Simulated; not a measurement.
# Si on an Al site in AlGaN2

What does a Si on an Al site cost in AlGaN2, and how do its neighbours move? It is set in a cell of 32 host atoms, in the charges +1, 0, -1.

Program: an electronic-structure code. Level of theory: DFT PBE, scalar-relativistic, plane waves, PAW. These are calculated values, not measurements.

1 further run of the same task is left out (set aside as unsound or not needed).

### Step 1. Starting point

The structure is tetragonal, space group P-4m2 (No. 115). The conventional cell has a = 3.168 Å, b = 3.168 Å, c = 4.463 Å, α = 90.00°, β = 90.00°, γ = 90.00°. Around Al (site symmetry -4m2) lie 4 N at 1.91 Å. Ga (site symmetry -4m2) has 4 N at 1.97 Å in its first shell of neighbours. Around N (site symmetry 2mm) lie 2 Al at 1.91 Å and 2 Ga at 1.97 Å.

As a file:

```xyz
4
Lattice="3.1683 0.0000 0.0000 0.0000 3.1683 0.0000 0.0000 0.0000 4.4631" Properties=species:S:1:pos:R:3 pbc="T T T"
Al    1.5841    1.5841    2.2316
Ga    0.0000    0.0000    0.0000
N     1.5841    0.0000    3.2950
N     0.0000    1.5841    1.1681
```

It goes back to an entry of the Materials Project, which need not be the stable form.

This cell was relaxed beforehand with the same method: volume 11.20 Å³/atom, gap on the mesh 2.65 eV.

The host's static dielectric tensor, from an earlier linear-response run, has a mean of 9.64.

The perfect supercell (rows -2 0 -1; 2 0 -1; 0 -2 1 in vectors of this cell) comes from an earlier run at this level (32 atoms, E(σ→0) -40734.7894 eV, gap 2.61 eV on its own mesh).

### Step 2. Making the defect

The atom at (0.000, 0.750, 0.250) of the supercell is replaced. The other atoms start on their ideal sites. Its neighbours are 4 N at 1.91 Å.

### Step 3. Relaxing the defect, charge 0

Contents of input.yaml:

```yaml
crystal:
  lattice:
    - [-6.3365469572, 0.0, -4.4631407452]
    - [6.3365469572, 0.0, -4.4631407452]
    - [0.0, -6.3365469572, 4.4631407452]
  atoms:
    - { symbol: Si, position: [1.0, 0.75, 0.25], spin: 0.2 }
    - { symbol: Al, position: [0.25, 0.0, 0.75] }
    - { symbol: Al, position: [0.25, 0.5, 0.25] }
    - { symbol: Al, position: [0.75, 0.0, 0.25] }
    - { symbol: Al, position: [1.0, 0.25, 0.75] }
    - { symbol: Al, position: [0.5, 0.75, 0.75] }
    - { symbol: Al, position: [0.5, 0.25, 0.25] }
    - { symbol: Al, position: [0.75, 0.5, 0.75] }
    - { symbol: Ga, position: [0.75, 0.75, 0.5] }
    - { symbol: Ga, position: [0.0, 0.0, 0.0] }
    - { symbol: Ga, position: [0.0, 0.5, 0.5] }
    - { symbol: Ga, position: [0.5, 0.0, 0.5] }
    - { symbol: Ga, position: [0.75, 0.25, 0.0] }
    - { symbol: Ga, position: [0.25, 0.75, 0.0] }
    - { symbol: Ga, position: [0.25, 0.25, 0.5] }
    - { symbol: Ga, position: [0.5, 0.5, 0.0] }
    - { symbol: "N", position: [0.0058625417, 0.7558625417, 0.5], spin: 0.2 }
    - { symbol: "N", position: [0.2558625417, 0.0058625417, 0.0] }
    - { symbol: "N", position: [0.2558625417, 0.5058625417, 0.5] }
    - { symbol: "N", position: [0.7558625417, 0.0058625417, 0.5] }
    - { symbol: "N", position: [0.0058625417, 0.2558625417, 0.0] }
    - { symbol: "N", position: [0.5058625417, 0.7558625417, 0.0] }
    - { symbol: "N", position: [0.5058625417, 0.2558625417, 0.5] }
    - { symbol: "N", position: [0.7558625417, 0.5058625417, 0.0], spin: 0.2 }
    - { symbol: "N", position: [0.9941374583, 0.9941374583, 0.25], spin: 0.2 }
    - { symbol: "N", position: [0.2441374583, 0.2441374583, 0.75] }
    - { symbol: "N", position: [0.2441374583, 0.7441374583, 0.25], spin: 0.2 }
    - { symbol: "N", position: [0.7441374583, 0.2441374583, 0.25] }
    - { symbol: "N", position: [0.9941374583, 0.4941374583, 0.75] }
    - { symbol: "N", position: [0.4941374583, 0.9941374583, 0.75] }
    - { symbol: "N", position: [0.4941374583, 0.4941374583, 0.25] }
    - { symbol: "N", position: [0.7441374583, 0.7441374583, 0.75] }
  host:
    lattice:
      - [3.1682734786, 0.0, 0.0]
      - [0.0, 3.1682734786, 0.0]
      - [0.0, 0.0, 4.4631407452]
    atoms:
      - { symbol: Al, position: [0.5, 0.5, 0.5] }
      - { symbol: Ga, position: [0.0, 0.0, 0.0] }
      - { symbol: "N", position: [0.5, 0.0, 0.7382749166] }
      - { symbol: "N", position: [0.0, 0.5, 0.2617250834] }
basis:
  ecutwfc: 420
  xc_grid: 2
kpoints:
  mp_grid: { grid: [1, 1, 1], shift: [0.0, 0.0, 0.0] }
hamiltonian:
  xc: pbe
scf:
  occupations: { method: gaussian, width: 0.01 }
output:
  forces: true
  stress: false
  eigenvalues: true
  populations: true
  charged_corrections:
    defect_position: [1.0, 0.75, 0.25]
    epsilon: [[9.6244, 0.0, 0.0], [0.0, 9.6244, 0.0], [0.0, 0.0, 9.6691]]
magnetization:
  spin_polarized: true
relax:
  adjacent_minimum: "off"
  f_tol: 0.025
  max_steps: 45
```

Started as:

```console
$ dft run input.yaml --threads 4 --pin off --max-ram 10240MiB --backend cpu --events-out ev --progress --plain --runs-dir out
```

The program printed, cut to the lines that bear on the results:

```text
Warning: RAYON_NUM_THREADS=4 ignored (pool sized by the plan → 4); use --threads N
[...]
Pseudopotentials: kind: paw
Pseudopotential: Si, paw, valence charge 4, recommended cutoff 420 eV (normal), Si.paw
Pseudopotential: Al, paw, valence charge 3, recommended cutoff 420 eV (normal), Al.paw
Pseudopotential: Ga, paw, valence charge 13, recommended cutoff 420 eV (normal), Ga.paw
Pseudopotential: N, paw, valence charge 5, recommended cutoff 420 eV (normal), N.paw
Functional definition: PBE
[...]
Crystal: 32 atoms, lattice volume = 358.407 Å³
Basis set: ecut = 420 eV, 6979 PW (Γ), exchange–correlation on 108×108×108 points (8 copies of the dense FFT grid, shifted against one another)
Bands: 137, of which v1, the nominal top of the filled ones, is band 105 counted from 1 (104 counted from 0)
Symmetry: 8 space group operations
Space group: I-42m (ITA 121), of the structure as read, at distance tolerance 7.1e-5 Å
Magnetic group: BNS 121.327 (UNI 987), of the structure as read, at distance tolerance 7.1e-5 Å
k-points: 1
[...]
Starting moments: Σ|m| = 1 μB on 5 of 32 sites
[...]
SCF iter   1: F=—  HF=-40847.466471 eV  |F-HF|=—  |Δ(HF+E_count)|=         —  Δρ=6.06e-2 (↑5.94e-2 ↓6.06e-2)  dr2=5.58e1  dr2_m=6.09e-2  M=0.997 μB ∫|m|=1.043 μB  β_m=0.30  ethr=3.10e-3  ⟨swp⟩=6.0  Hψ=1035  notcnv=0  defer=4
[...]
spin=Collinear: Resta preconditioning applied to the charge; magnetization (m = ρ↑ − ρ↓) channel mixes plain (no charge-response kernel on spin).
[...]
spin-set hold released at iteration 7 (site moments contracting): the magnetisation degrees of freedom join the quasi-Newton model from the next iteration; the mixer history was flushed
[...]
relax step   1: F+E_penalty+E_count = -40831.33911690 eV  Δ(F+E_penalty+E_count) = +0.000e0 eV  max|allowed force component| = 1.876e0 eV/Å  Δτ_max = 0.0000 Å  (12 SCF iters, dr2 threshold 1.56e-5 eV, accepted)
[...]
relax step   3: F+E_penalty+E_count = -40831.96547980 eV  Δ(F+E_penalty+E_count) = -1.944e-1 eV  max|allowed force component| = 5.670e-1 eV/Å  Δτ_max = 0.0957 Å  (6 SCF iters, dr2 threshold 9.49e-5 eV, accepted)
[...]
relax step   4: F+E_penalty+E_count = -40831.96238165 eV  Δ(F+E_penalty+E_count) = +3.098e-3 eV  max|allowed force component| = 3.294e-1 eV/Å  Δτ_max = 0.0336 Å  (5 SCF iters, dr2 threshold 6.81e-5 eV, rejected (line search))
[...]
[...]
```

### Step 4. The output, continued: Si on a Al site (c), charge +0, atoms relaxed at the host's cell

The log, continued, cut to the lines that bear on the results:

```text
relax step   5: F+E_penalty+E_count = -40831.99710079 eV  Δ(F+E_penalty+E_count) = -3.162e-2 eV  max|allowed force component| = 1.974e-1 eV/Å  Δτ_max = 0.0166 Å  (7 SCF iters, accepted)
[...]
relax step   6: F+E_penalty+E_count = -40832.00357826 eV  Δ(F+E_penalty+E_count) = -6.477e-3 eV  max|allowed force component| = 3.047e-3 eV/Å  Δτ_max = 0.0107 Å  (5 SCF iters, dr2 threshold 4.73e-6 eV, accepted)
[...]
relax step   7: F+E_penalty+E_count = -40832.00357844 eV  Δ(F+E_penalty+E_count) = -1.757e-7 eV  max|allowed force component| = 2.998e-3 eV/Å  Δτ_max = 0.0000 Å  (3 SCF iters, accepted)
SCF converged after 3 iterations
Magnetization: 1.0000 μB (105.0000 up, 104.0000 down)
Absolute magnetization: 1.0614 μB (∫|ρ↑−ρ↓|, with the PAW one-centre terms)
Spin contamination: 0.0005 ħ² per cell (⟨S²⟩ above its minimum at these occupations)
[...]
Free energy (F): -40832.003578 eV
[...]
     4     Al      1.9061     0.0289
     5     Al      1.9061     0.0289
     6     Al      1.9050     0.0281
     7     Al      1.9101     0.0284
     8     Ga     12.2955     0.0381
     9     Ga     12.2955     0.0381
    10     Ga     12.2955     0.0381
    11     Ga     12.2955     0.0381
    12     Ga     12.2955     0.0381
    13     Ga     12.2955     0.0381
    14     Ga     12.2955     0.0381
    15     Ga     12.2955     0.0381
    16      N      5.8367     0.0319
    17      N      5.8726     0.0274
    18      N      5.8745     0.0274
    19      N      5.8745     0.0274
    20      N      5.8745     0.0274
    21      N      5.8745     0.0274
    22      N      5.8726     0.0274
    23      N      5.8367     0.0319
    24      N      5.8367     0.0319
    25      N      5.8745     0.0274
    26      N      5.8367     0.0319
    27      N      5.8726     0.0274
    28      N      5.8745     0.0274
    29      N      5.8745     0.0274
    30      N      5.8726     0.0274
    31      N      5.8745     0.0274
  spilling = 0.003946 (of n_electrons = 209.000000)
```

Run time: 33 s. Hardware: 4 threads of Arm Neoverse N1, shared host; peak memory 0.67 GiB.

Step by step:

| step | energy from step 1 (eV/cell) | largest force component (eV/Å) |
| --- | --- | --- |
| 1 | 0.0000 | 1.8760 |
| 2 | -0.4320 | 1.2324 |
| 3 | -0.6264 | 0.5670 |
| 4x | -0.6233 | 0.3294 |
| 5 | -0.6580 | 0.1974 |
| 6 | -0.6645 | 0.0030 |
| 7 | -0.6645 | 0.0030 |

Step 1 is the start. Step 7 solves the same geometry again. 1 step was tried and not accepted (4; marked x where the table lists them).

The largest move, 0.12 Å, is shared by several atoms, N24 among them.

Total moment 1.00 μB. The largest moments inside atomic spheres (μB): no single atom.

### Step 5. Relaxing the defect, charge +1

The start comes from the relaxed geometry of the nearest charge.

Contents of input.yaml:

```yaml
crystal:
  lattice:
    - [-6.3365469572, 0.0, -4.4631407452]
    - [6.3365469572, 0.0, -4.4631407452]
    - [0.0, -6.3365469572, 4.4631407452]
  atoms:
    - { symbol: Si, position: [1.0, 0.75, 0.25] }
    - { symbol: Al, position: [0.2518795788, 0.0018795788, 0.7487958197] }
    - { symbol: Al, position: [0.2469162409, 0.4981204212, 0.25] }
    - { symbol: Al, position: [0.7481204212, -0.0030837591, 0.25] }
    - { symbol: Al, position: [1.0, 0.25, 0.75] }
    - { symbol: Al, position: [0.5, 0.75, 0.75] }
    - { symbol: Al, position: [0.5, 0.25, 0.25] }
    - { symbol: Al, position: [0.7530837591, 0.5030837591, 0.7512041803] }
    - { symbol: Ga, position: [0.7473096937, 0.7496066396, 0.4976534808] }
    - { symbol: Ga, position: [0.0003933604, -0.0019531588, -0.0022969459] }
    - { symbol: Ga, position: [-0.0003933604, 0.4973096937, 0.4976534808] }
    - { symbol: Ga, position: [0.5003437871, 0.0026903063, 0.5022969459] }
    - { symbol: Ga, position: [0.7519531588, 0.2496562129, 0.0023465192] }
    - { symbol: Ga, position: [0.2480468412, 0.7503933604, -0.0022969459] }
    - { symbol: Ga, position: [0.2526903063, 0.2503437871, 0.5022969459] }
    - { symbol: Ga, position: [0.4996562129, 0.5019531588, 0.0023465192] }
    - { symbol: "N", position: [0.006501217, 0.756501217, 0.4850679453] }
    - { symbol: "N", position: [0.2566536899, 0.0066536899, -0.0021891456] }
    - { symbol: "N", position: [0.2561962685, 0.5052763075, 0.4998512628] }
    - { symbol: "N", position: [0.7552763075, 0.0061962685, 0.4998512628] }
    - { symbol: "N", position: [0.0063450058, 0.2554250448, 0.0001487372] }
    - { symbol: "N", position: [0.5054250448, 0.7563450058, 0.0001487372] }
    - { symbol: "N", position: [0.5088428356, 0.2588428356, 0.5021891456] }
    - { symbol: "N", position: [0.7714332717, 0.5214332717, 0.0149320547] }
    - { symbol: "N", position: [0.993498783, 0.9785667283, 0.25] }
    - { symbol: "N", position: [0.2447236925, 0.2445749552, 0.750919961] }
    - { symbol: "N", position: [0.2285667283, 0.743498783, 0.25] }
    - { symbol: "N", position: [0.7433463101, 0.2411571644, 0.25] }
    - { symbol: "N", position: [0.9936549942, 0.4938037315, 0.749080039] }
    - { symbol: "N", position: [0.4945749552, 0.9947236925, 0.750919961] }
    - { symbol: "N", position: [0.4911571644, 0.4933463101, 0.25] }
    - { symbol: "N", position: [0.7438037315, 0.7436549942, 0.749080039] }
  host:
    lattice:
      - [3.1682734786, 0.0, 0.0]
      - [0.0, 3.1682734786, 0.0]
      - [0.0, 0.0, 4.4631407452]
    atoms:
      - { symbol: Al, position: [0.5, 0.5, 0.5] }
      - { symbol: Ga, position: [0.0, 0.0, 0.0] }
      - { symbol: "N", position: [0.5, 0.0, 0.7382749166] }
      - { symbol: "N", position: [0.0, 0.5, 0.2617250834] }
total_charge: 1
basis:
  ecutwfc: 420
  xc_grid: 2
kpoints:
  mp_grid: { grid: [1, 1, 1], shift: [0.0, 0.0, 0.0] }
hamiltonian:
  xc: pbe
scf:
  occupations: { method: gaussian, width: 0.01 }
output:
  forces: true
  stress: false
  eigenvalues: true
  charged_corrections:
    defect_position: [1.0, 0.75, 0.25]
    epsilon: [[9.6244, 0.0, 0.0], [0.0, 9.6244, 0.0], [0.0, 0.0, 9.6691]]
relax:
  adjacent_minimum: "off"
  f_tol: 0.025
  max_steps: 45
```

Started as:

```console
$ dft run input.yaml --threads 4 --pin off --max-ram 10240MiB --backend cpu --events-out ev --progress --plain --runs-dir out
```

The program printed, cut to the lines that bear on the results:

```text
Warning: RAYON_NUM_THREADS=4 ignored (pool sized by the plan → 4); use --threads N
[...]
Pseudopotentials: kind: paw
Pseudopotential: Si, paw, valence charge 4, recommended cutoff 420 eV (normal), Si.paw
Pseudopotential: Al, paw, valence charge 3, recommended cutoff 420 eV (normal), Al.paw
Pseudopotential: Ga, paw, valence charge 13, recommended cutoff 420 eV (normal), Ga.paw
Pseudopotential: N, paw, valence charge 5, recommended cutoff 420 eV (normal), N.paw
Functional definition: PBE
[...]
Crystal: 32 atoms, lattice volume = 358.407 Å³
Basis set: ecut = 420 eV, 6979 PW (Γ), exchange–correlation on 108×108×108 points (8 copies of the dense FFT grid, shifted against one another)
Bands: 136, of which v1, the nominal top of the filled ones, is band 104 counted from 1 (103 counted from 0)
Symmetry: 8 space group operations
Space group: I-42m (ITA 121), of the structure as read, at distance tolerance 7.1e-5 Å
k-points: 1
[...]
SCF iter   1: F=—  HF=-40843.009192 eV  |F-HF|=—  |Δ(HF+E_count)|=         —  Δρ=1.70e-2  dr2=7.97e-1  ethr=1.77e-3  ⟨swp⟩=6.0  Hψ=519  notcnv=0  defer=5
[...]
relax step   1: F+E_penalty+E_count = -40842.68858124 eV  Δ(F+E_penalty+E_count) = +0.000e0 eV  max|allowed force component| = 1.083e-1 eV/Å  Δτ_max = 0.0000 Å  (7 SCF iters, dr2 threshold 1.56e-5 eV, accepted)
[...]
relax step   2: F+E_penalty+E_count = -40842.69176615 eV  Δ(F+E_penalty+E_count) = -3.185e-3 eV  max|allowed force component| = 5.528e-2 eV/Å  Δτ_max = 0.0028 Å  (5 SCF iters, dr2 threshold 7.33e-7 eV, accepted)
[...]
relax step   3: F+E_penalty+E_count = -40842.69263734 eV  Δ(F+E_penalty+E_count) = -8.712e-4 eV  max|allowed force component| = 4.411e-3 eV/Å  Δτ_max = 0.0026 Å  (6 SCF iters, accepted)
SCF converged after 6 iterations
Free energy (F): -40842.692637 eV
[...]
E sigma→0 (E₀):  -40842.692637 eV
Fermi energy:    9.453124 eV
[...]
```

[end of part 1 of 2]
